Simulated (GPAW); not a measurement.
Ge3Pd:

```
CELL_PARAMETERS angstrom
4.14202 0.00000 0.00000
0.00000 4.14202 0.00000
0.00000 0.00000 4.14202
ATOMIC_POSITIONS crystal
Pd 0.00000 0.00000 0.00000
Ge 0.50000 0.50000 0.00000
Ge 0.50000 0.00000 0.50000
Ge 0.00000 0.50000 0.50000
```

The cell comes from a database or a generator and needn't be the stable form of this composition.

```yaml
Program: GPAW 26.7.0
Task: relaxation of cell and atoms
Functional: PBEsol
Potentials_or_basis: PAW data sets generated in the run's folder for this functional
Cutoff: 600 eV
Basis: pw
k_mesh: 7 × 7 × 7
Occupations: fermi-dirac, width 0.05 eV
Spin: no spin polarisation
```

At the start: pressure -4.8 GPa; volume 17.77 Å³/atom.

Task: Where does the relaxation end?

Result: Over 4 steps the energy falls by 14.6 meV/atom and the volume is 16.86 Å³/atom (-5.1 %); space group Pm-3m (No. 221, to 0.05 Å).

Step by step:
| step | energy change (eV) | largest force (eV/Å) | pressure (GPa) | volume (Å³) |
| --- | --- | --- | --- | --- |
| 1 | 0.0000 | 0.0000 | -4.80 | 71.06 |
| 2 | -0.0116 | 0.0000 | -4.34 | 70.66 |
| 3 | -0.0579 | 0.0000 | 0.45 | 67.13 |
| 4 | -0.0583 | 0.0000 | -0.03 | 67.43 |

Final structure:
```yaml
crystal:
  lattice:
    - [4.07030, 0.00000, 0.00000]
    - [0.00000, 4.07030, 0.00000]
    - [0.00000, 0.00000, 4.07030]
  atoms:
    - { symbol: Pd, position: [0.00000, 0.00000, 0.00000] }
    - { symbol: Ge, position: [0.50000, 0.50000, 0.00000] }
    - { symbol: Ge, position: [0.50000, 0.00000, 0.50000] }
    - { symbol: Ge, position: [0.00000, 0.50000, 0.50000] }
```

Caveat: the real-space grid changes only in steps as the cell moves.

Time and hardware: the PBEsol cell relaxation behind this (4 atoms in its input) took 3.4 min of wall time on one thread of Intel Xeon at 2.5 GHz (Skylake/Cascade Lake). The host was shared with other jobs, which can slow a run.
